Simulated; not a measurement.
# C2H4BFSi: single points with varied inputs, part 2 of 2

Gaussian basis; the settings change from run to run.

## Step 7: rPW86-PBE/cc-pVTZ-DK

Set apart from the defaults: a point charge of 2.00 e beside it, D3(BJ) with three-body dispersion.

in.yaml

```yaml
crystal:
  periodic: [false, false, false]
  atoms:
    - {symbol: F, position_ang: [0.444763, -0.482462, 2.263570]}
    - {symbol: C, position_ang: [0.257986, -0.225362, 0.981442]}
    - {symbol: C, position_ang: [1.228196, -0.283506, 0.030117]}
    - {symbol: B, position_ang: [0.439338, 0.100624, -1.219070]}
    - {symbol: Si, position_ang: [-1.219643, 0.285852, -0.087936]}
    - {symbol: H, position_ang: [2.267767, -0.546837, 0.212929]}
    - {symbol: H, position_ang: [0.800089, 0.205950, -2.348444]}
    - {symbol: H, position_ang: [-2.326859, -0.709210, -0.118085]}
    - {symbol: H, position_ang: [-1.803138, 1.608551, 0.268378]}
basis:
  gaussian: {orbitals: cc-pVTZ-DK, point_charges: [{charge: 2.00, position_ang: [6.769, -0.309, -0.083]}]}
hamiltonian: {xc: {name: rPW86-PBE}, dispersion: d3bjatm}
output: {forces: true}
```

On the command line:

```bash
dft run in.yaml --threads 2 --pin off --events-out ev --progress --plain --max-ram 4352MiB
```

Log, cut to the lines that bear on the results:

```text
Functional definition: rPW86-PBE
  name "rPW86-PBE"
  cite "Murray, Lee & Langreth, J. Chem. Theory Comput. 5, 2754 (2009) doi:10.1021/ct900365q"
  cite "Perdew, Burke & Ernzerhof, Phys. Rev. Lett. 77, 3865 (1996) doi:10.1103/PhysRevLett.77.3865"
  parent pbe
[...]
1198 factors; their error is unknown
[...]
mean field -13449.75858742 eV, -494.2695115138 hartree, gradient 1.9e-5 eV, S^2 0.000000; 0 other end points of the search recorded, 0 dependent functions left out
[...]
reference -13449.75869857 eV, -494.2695155985 hartree; 22, 22 occupied and 188, 188 virtual orbitals, 1198 factors
Total energy: -13449.95086006 eV, -494.2765774032 hartree
Relativity: scalar
Atom 0 at     0.444763    -0.482462     2.263570 Å, force     0.189776    -0.193561     0.936167 eV/Å
Atom 1 at     0.257986    -0.225362     0.981442 Å, force    -0.116080     0.029964    -0.025348 eV/Å
Atom 2 at     1.228196    -0.283506     0.030117 Å, force     0.190049     0.116351    -0.495616 eV/Å
Atom 3 at     0.439338     0.100624    -1.219070 Å, force     0.107420     0.012463    -0.317763 eV/Å
Atom 4 at    -1.219643     0.285852    -0.087936 Å, force    -0.778045     0.178811    -0.281917 eV/Å
Atom 5 at     2.267767    -0.546837     0.212929 Å, force     0.328947    -0.135528     0.150136 eV/Å
Atom 6 at     0.800089     0.205950    -2.348444 Å, force     0.012338     0.007022     0.029649 eV/Å
Atom 7 at    -2.326859    -0.709210    -0.118085 Å, force     0.060441    -0.075667    -0.008888 eV/Å
Atom 8 at    -1.803138     1.608551     0.268378 Å, force     0.091706     0.059521     0.018385 eV/Å
Dipole moment:    -0.451546     0.053543     0.000596 e Å
```

It took 9 s on 2 threads of Arm Neoverse V1, shared host.

Largest force 0.975 eV/Å, dipole 2.18 D.

## Step 8: LC-wPBE/ANO-RCC-VTZP

in.yaml, as its differences from that of step 7:

```diff
@@ -13,4 +13,4 @@
 basis:
-  gaussian: {orbitals: cc-pVTZ-DK, point_charges: [{charge: 2.00, position_ang: [6.769, -0.309, -0.083]}]}
-hamiltonian: {xc: {name: rPW86-PBE}, dispersion: d3bjatm}
+  gaussian: {orbitals: ANO-RCC-VTZP}
+hamiltonian: {xc: {name: LC-wPBE}}
 output: {forces: true}
```

The command is unchanged.

Log, cut to the lines that bear on the results:

```text
Functional definition: LC-wPBE
  name "LC-wPBE"
  cite "Vydrov & Scuseria, J. Chem. Phys. 125, 234109 (2006) doi:10.1063/1.2409292"
  cite "Heyd & Scuseria, J. Chem. Phys. 120, 7274 (2004) doi:10.1063/1.1668634"
  cite "Ernzerhof & Perdew, J. Chem. Phys. 109, 3313 (1998) doi:10.1063/1.476928"
  cite "Perdew, Burke & Ernzerhof, Phys. Rev. Lett. 77, 3865 (1996) doi:10.1103/PhysRevLett.77.3865"
  parent pbe
[...]
1472 factors; their error is unknown
522 factors; integrals over basis functions are off by at most 2.8e-5 eV
[...]
mean field -13424.62128009 eV, -493.3457325083 hartree, gradient 5.6e-5 eV, S^2 0.000000; 0 other end points of the search recorded, 0 dependent functions left out
[...]
reference -13424.62128010 eV, -493.3457325087 hartree; 22, 22 occupied and 188, 188 virtual orbitals, 1472 factors
Total energy: -13424.62128010 eV, -493.3457325087 hartree
Relativity: scalar
Atom 0 at     0.444763    -0.482462     2.263570 Å, force     0.008429    -0.015696     0.082690 eV/Å
Atom 1 at     0.257986    -0.225362     0.981442 Å, force     0.231614     0.025255    -0.459913 eV/Å
Atom 2 at     1.228196    -0.283506     0.030117 Å, force    -0.236149     0.007150     0.273660 eV/Å
Atom 3 at     0.439338     0.100624    -1.219070 Å, force    -0.105222     0.008102     0.093658 eV/Å
Atom 4 at    -1.219643     0.285852    -0.087936 Å, force     0.087846    -0.022288     0.016587 eV/Å
Atom 5 at     2.267767    -0.546837     0.212929 Å, force    -0.105261     0.024773    -0.009592 eV/Å
Atom 6 at     0.800089     0.205950    -2.348444 Å, force    -0.013243    -0.004398     0.045738 eV/Å
Atom 7 at    -2.326859    -0.709210    -0.118085 Å, force     0.083036     0.063223    -0.008833 eV/Å
Atom 8 at    -1.803138     1.608551     0.268378 Å, force     0.048952    -0.086120    -0.033995 eV/Å
Dipole moment:     0.025929     0.011517    -0.102817 e Å
```

Wall time 16 s (2 threads of Arm Neoverse V1, shared host); peak memory 0.59 GiB.

Largest force 0.516 eV/Å, dipole 0.51 D.

## Step 9: CAM-B3LYP/pcseg-2

Set apart from the defaults: unrestricted orbitals, coordinates scaled by 1.12, D3(BJ) dispersion.

in.yaml

```yaml
crystal:
  periodic: [false, false, false]
  atoms:
    - {symbol: F, position_ang: [0.498135, -0.540358, 2.535198]}
    - {symbol: C, position_ang: [0.288944, -0.252406, 1.099215]}
    - {symbol: C, position_ang: [1.375580, -0.317526, 0.033731]}
    - {symbol: B, position_ang: [0.492058, 0.112699, -1.365358]}
    - {symbol: Si, position_ang: [-1.366000, 0.320154, -0.098488]}
    - {symbol: H, position_ang: [2.539899, -0.612458, 0.238481]}
    - {symbol: H, position_ang: [0.896100, 0.230664, -2.630258]}
    - {symbol: H, position_ang: [-2.606082, -0.794315, -0.132255]}
    - {symbol: H, position_ang: [-2.019515, 1.801577, 0.300583]}
basis:
  gaussian: {orbitals: pcseg-2}
magnetization: {spin_polarized: true, initial_magnetization: 0}
hamiltonian: {xc: {name: CAM-B3LYP}, dispersion: d3bj}
output: {forces: true}
```

Same command.

Log, cut to the lines that bear on the results:

```text
Functional definition: CAM-B3LYP
  name "CAM-B3LYP"
  cite "Yanai, Tew & Handy, Chem. Phys. Lett. 393, 51 (2004) doi:10.1016/j.cplett.2004.06.011"
  cite "Iikura, Tsuneda, Yanai & Hirao, J. Chem. Phys. 115, 3540 (2001) doi:10.1063/1.1383587"
  cite "Becke, Phys. Rev. A 38, 3098 (1988) doi:10.1103/PhysRevA.38.3098"
  cite "Lee, Yang & Parr, Phys. Rev. B 37, 785 (1988) doi:10.1103/PhysRevB.37.785"
  cite "Vosko, Wilk & Nusair, Can. J. Phys. 58, 1200 (1980) doi:10.1139/p80-159"
[...]
  # Exact exchange under (alpha + beta erf(omega r))/r, Becke's under what is left of 1/r.
[...]
1144 factors; their error is unknown
286 factors; integrals over basis functions are off by at most 2.0e-5 eV
[...]
mean field -13405.41936897 eV, -492.6400752900 hartree, gradient 2.7e-5 eV, S^2 0.000000; 1 other end points of the search recorded, 0 dependent functions left out
[...]
Total energy: -13405.58238164 eV, -492.6460658950 hartree
Atom 0 at     0.498135    -0.540358     2.535198 Å, force    -0.447986     0.801564    -4.174085 eV/Å
Atom 1 at     0.288944    -0.252406     1.099215 Å, force     2.803256    -0.306992    -1.919255 eV/Å
Atom 2 at     1.375580    -0.317526     0.033731 Å, force    -2.858663     0.302970     1.991294 eV/Å
Atom 3 at     0.492058     0.112699    -1.365358 Å, force     0.945145    -0.522079     1.860020 eV/Å
Atom 4 at    -1.366000     0.320154    -0.098488 Å, force     0.931274    -0.318429     0.660417 eV/Å
Atom 5 at     2.539899    -0.612458     0.238481 Å, force    -3.239094     0.807905    -0.497795 eV/Å
Atom 6 at     0.896100     0.230664    -2.630258 Å, force    -0.833948    -0.227191     2.515003 eV/Å
Atom 7 at    -2.606082    -0.794315    -0.132255 Å, force     1.757680     1.534283     0.082957 eV/Å
Atom 8 at    -2.019515     1.801577     0.300583 Å, force     0.942335    -2.072031    -0.518557 eV/Å
Dipole moment:    -0.077461     0.085334    -0.405371 e Å
```

It took 13 s on 2 threads of Arm Neoverse V1, shared host; peak memory 0.66 GiB.

Largest force 4.274 eV/Å, dipole 2.02 D, ⟨S²⟩ 0.000.

## Step 10: HSE06/def2-SVP

Set apart from the defaults: multiplicity 3, density fitting with cc-pVTZ-jkfit, relativity set to none.

in.yaml

```yaml
crystal:
  periodic: [false, false, false]
  atoms:
    - {symbol: F, position_ang: [0.444763, -0.482462, 2.263570]}
    - {symbol: C, position_ang: [0.257986, -0.225362, 0.981442]}
    - {symbol: C, position_ang: [1.228196, -0.283506, 0.030117]}
    - {symbol: B, position_ang: [0.439338, 0.100624, -1.219070]}
    - {symbol: Si, position_ang: [-1.219643, 0.285852, -0.087936]}
    - {symbol: H, position_ang: [2.267767, -0.546837, 0.212929]}
    - {symbol: H, position_ang: [0.800089, 0.205950, -2.348444]}
    - {symbol: H, position_ang: [-2.326859, -0.709210, -0.118085]}
    - {symbol: H, position_ang: [-1.803138, 1.608551, 0.268378]}
basis:
  gaussian: {orbitals: def2-SVP, fitting: {mean_field: cc-pVTZ-jkfit}}
magnetization: {spin_polarized: true, initial_magnetization: 2}
hamiltonian: {xc: {name: HSE06}, pseudopotentials: {relativity: none}}
```

Same command.

Log, cut to the lines that bear on the results:

```text
Functional definition: HSE06
  name "HSE06"
  cite "Heyd, Scuseria & Ernzerhof, J. Chem. Phys. 118, 8207 (2003) doi:10.1063/1.1564060"
  cite "Krukau, Vydrov, Izmaylov & Scuseria, J. Chem. Phys. 125, 224106 (2006) doi:10.1063/1.2404663"
  cite "Heyd & Scuseria, J. Chem. Phys. 120, 7274 (2004) doi:10.1063/1.1668634"
  cite "Ernzerhof & Perdew, J. Chem. Phys. 109, 3313 (1998) doi:10.1063/1.476928"
  cite "Perdew, Burke & Ernzerhof, Phys. Rev. Lett. 77, 3865 (1996) doi:10.1103/PhysRevLett.77.3865"
  parent pbe
[...]
  # The whole range is PBE's own exchange, as in plane waves. The composition of these papers is wPBEh.
[...]
557 factors; integrals over basis functions are off by at most 1.6e-1 eV
557 factors; integrals over basis functions are off by at most 1.8e-7 eV
[...]
mean field -13387.82069360 eV, -491.9933358988 hartree, gradient 1.5e-5 eV, S^2 2.031464; 3 other end points of the search recorded, 0 dependent functions left out
reference -13387.82072664 eV, -491.9933371133 hartree; 23, 21 occupied and 71, 73 virtual orbitals, 557 factors
Total energy: -13387.82072664 eV, -491.9933371133 hartree
```

It took 6.5 s on 2 threads of Arm Neoverse V1, shared host.

⟨S²⟩ 2.031.

## Step 11: The runs in one table

```tsv
level	charge	multiplicity	geometry	functions	energy (eV)	time
PBEsol/def2-SVPD	0	1	relaxed	139	-13356.107	2.5 s
SPW92/def2-TZVP	-1	2	shaken	185	-13334.478	3.1 s
HF/cc-pVTZ-DK	0	1	shaken	210	-13378.714	1.6 s
wB97X/ANO-RCC-VTZP	0	1	relaxed, point charge	210	-13429.462	6.3 min
r2SCAN/def2-SVPD	0	1	shaken, point charge	139	-13397.785	5.5 s
rPW86-PBE/cc-pVTZ-DK	0	1	relaxed, point charge	210	-13449.951	9 s
LC-wPBE/ANO-RCC-VTZP	0	1	relaxed	210	-13424.621	16 s
CAM-B3LYP/pcseg-2	0	1	scaled	210	-13405.582	13 s
HSE06/def2-SVP	0	3	relaxed	94	-13387.821	6.5 s
```

## Step 12: Outcome

What follows sums up all 2 parts.

| quantity | value |
| --- | --- |
| runs | 9 |
| quickest | HF/cc-pVTZ-DK, 1.6 s |
| slowest | wB97X/ANO-RCC-VTZP, 6.3 min |
| spread of total energies, same state and geometry | 68.5 eV |
| dipole, same state and geometry | 0.36 to 0.51 D |

In words: Run time spans a factor of 236, from HF/cc-pVTZ-DK to wB97X/ANO-RCC-VTZP. The jobs differ in tasks and options as well as level. The totals spread over 69 eV; they can't be compared across methods or bases. Some of these runs are scalar-relativistic and others not, which shifts the totals of all-electron atoms past neon by eV; core potentials, where a basis has them, take the core out of the total altogether. At the PBE0-D4/def2-TZVP geometry and in the same state, runs without warnings or point charges leave forces up to 0.65 eV/Å (PBEsol/def2-SVPD), against 4.3 eV/Å where the atoms were moved.
